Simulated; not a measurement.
# Al2O3: the cost of one run

Program: an electronic-structure code. Level of theory: DFT LDA, scalar-relativistic, plane waves, PAW. These are calculated values, not measurements.

1 further run of the same task is left out (set aside as unsound or not needed).

## 1. The structure to begin with

The structure is monoclinic, space group C2/c (No. 15). The conventional cell has a = 8.660 Å, b = 5.690 Å, c = 5.049 Å, α = 90.00°, β = 114.24°, γ = 90.00°. Al (site symmetry 1) has 5 O at 1.75 to 1.96 Å as nearest neighbours. O (site symmetry 1) is surrounded by 3 Al at 1.75 to 1.86 Å. O (site symmetry 2) has 4 Al at 1.86 to 1.96 Å as nearest neighbours.

Coordinates:

```
Al O
1.0
    -4.33002    2.84511   -0.03070
    -4.33002   -2.84511   -0.03070
    -4.21046    0.00000    9.17802
Al O
8 12
Direct
  0.92670 0.74338 0.29031
  0.92670 0.74338 0.79031
  0.07330 0.25662 0.20969
  0.07330 0.25662 0.70969
  0.74338 0.92670 0.04031
  0.74338 0.92670 0.54031
  0.25662 0.07330 0.45969
  0.25662 0.07330 0.95969
  0.82324 0.60489 0.17468
  0.82324 0.60489 0.67468
  0.95760 0.04240 0.12500
  0.95760 0.04240 0.62500
  0.39511 0.17676 0.07532
  0.39511 0.17676 0.57532
  0.17676 0.39511 0.32532
  0.17676 0.39511 0.82532
  0.04240 0.95760 0.37500
  0.04240 0.95760 0.87500
  0.60489 0.82324 0.42468
  0.60489 0.82324 0.92468
```

It goes back to an entry of the Materials Project, which need not be the stable form.

It is built from the cell relaxed beforehand with the same method (11.34 Å³/atom).

## 2. Zero of energy

The cell is repeated 2 times, 20 atoms in all. Reference values: F = -10796.0099 eV; pressure -0.02 GPa; largest force 0.003 eV/Å; gap on the mesh 4.71 eV. It was computed beforehand with the settings of the runs below.

## 3. Next: a stacking-fault curve

The cut lies on the cell's a–b face, a (0 0 1) plane of area 24.64 Å², between layers 0.74 Å apart (Al below, Al above); the cell is 9.2 Å thick. Vector c is tilted by f times 0·a + 1·b (length 5.181 Å) with the atoms' Cartesian places fixed: one unrelaxed fault per cell.

## 4. Point f = 0.200

input.yaml reads:

```yaml
crystal:
  lattice:
    - [-4.3300188036, 2.8451141694, -0.0306957305]
    - [-4.3300188036, -2.8451141694, -0.0306957305]
    - [-5.0764672549, -0.5690228339, 9.1718771661]
  atoms:
    - { symbol: Al, position: [0.926695872, 0.7353218666, 0.0403133451] }
    - { symbol: Al, position: [0.926695872, 0.6353218666, 0.5403133451] }
    - { symbol: Al, position: [0.073304128, 0.0646781334, 0.9596866549] }
    - { symbol: Al, position: [0.073304128, 0.1646781334, 0.4596866549] }
    - { symbol: Al, position: [0.7433845356, 0.768633203, 0.7903133451] }
    - { symbol: Al, position: [0.7433845356, 0.868633203, 0.2903133451] }
    - { symbol: Al, position: [0.2566154644, 0.031366797, 0.2096866549] }
    - { symbol: Al, position: [0.2566154644, -0.068633203, 0.7096866549] }
    - { symbol: O, position: [0.8232355909, 0.4199501719, 0.9246801389] }
    - { symbol: O, position: [0.8232355909, 0.5199501719, 0.4246801389] }
    - { symbol: O, position: [0.9576043431, -0.1326043431, 0.875] }
    - { symbol: O, position: [0.9576043431, -0.0326043431, 0.375] }
    - { symbol: O, position: [0.3951138003, 0.0117004369, 0.8253198611] }
    - { symbol: O, position: [0.3951138003, 0.1117004369, 0.3253198611] }
    - { symbol: O, position: [0.1767644091, 0.3800498281, 0.0753198611] }
    - { symbol: O, position: [0.1767644091, 0.2800498281, 0.5753198611] }
    - { symbol: O, position: [0.0423956569, 0.9326043431, 0.125] }
    - { symbol: O, position: [0.0423956569, 0.8326043431, 0.625] }
    - { symbol: O, position: [0.6048861997, 0.7882995631, 0.1746801389] }
    - { symbol: O, position: [0.6048861997, 0.6882995631, 0.6746801389] }
basis:
  ecutwfc: 420
kpoints:
  mp_grid: { grid: [5, 5, 3] }
hamiltonian:
  xc: lda
scf:
  occupations: { method: gaussian, width: 0.05 }
output:
  forces: true
  stress: true
  eigenvalues: true
```

Launch:

```
$ dft run input.yaml --threads 2 --pin off --max-ram 5120MiB --backend cpu --events-out ev --progress --plain --runs-dir out
```

Q: Estimate wall time and peak memory on 2 threads of Oxide Virtual Turin-like (Zen 5), shared host.

About 16 s, with a peak of 0.77 GiB.
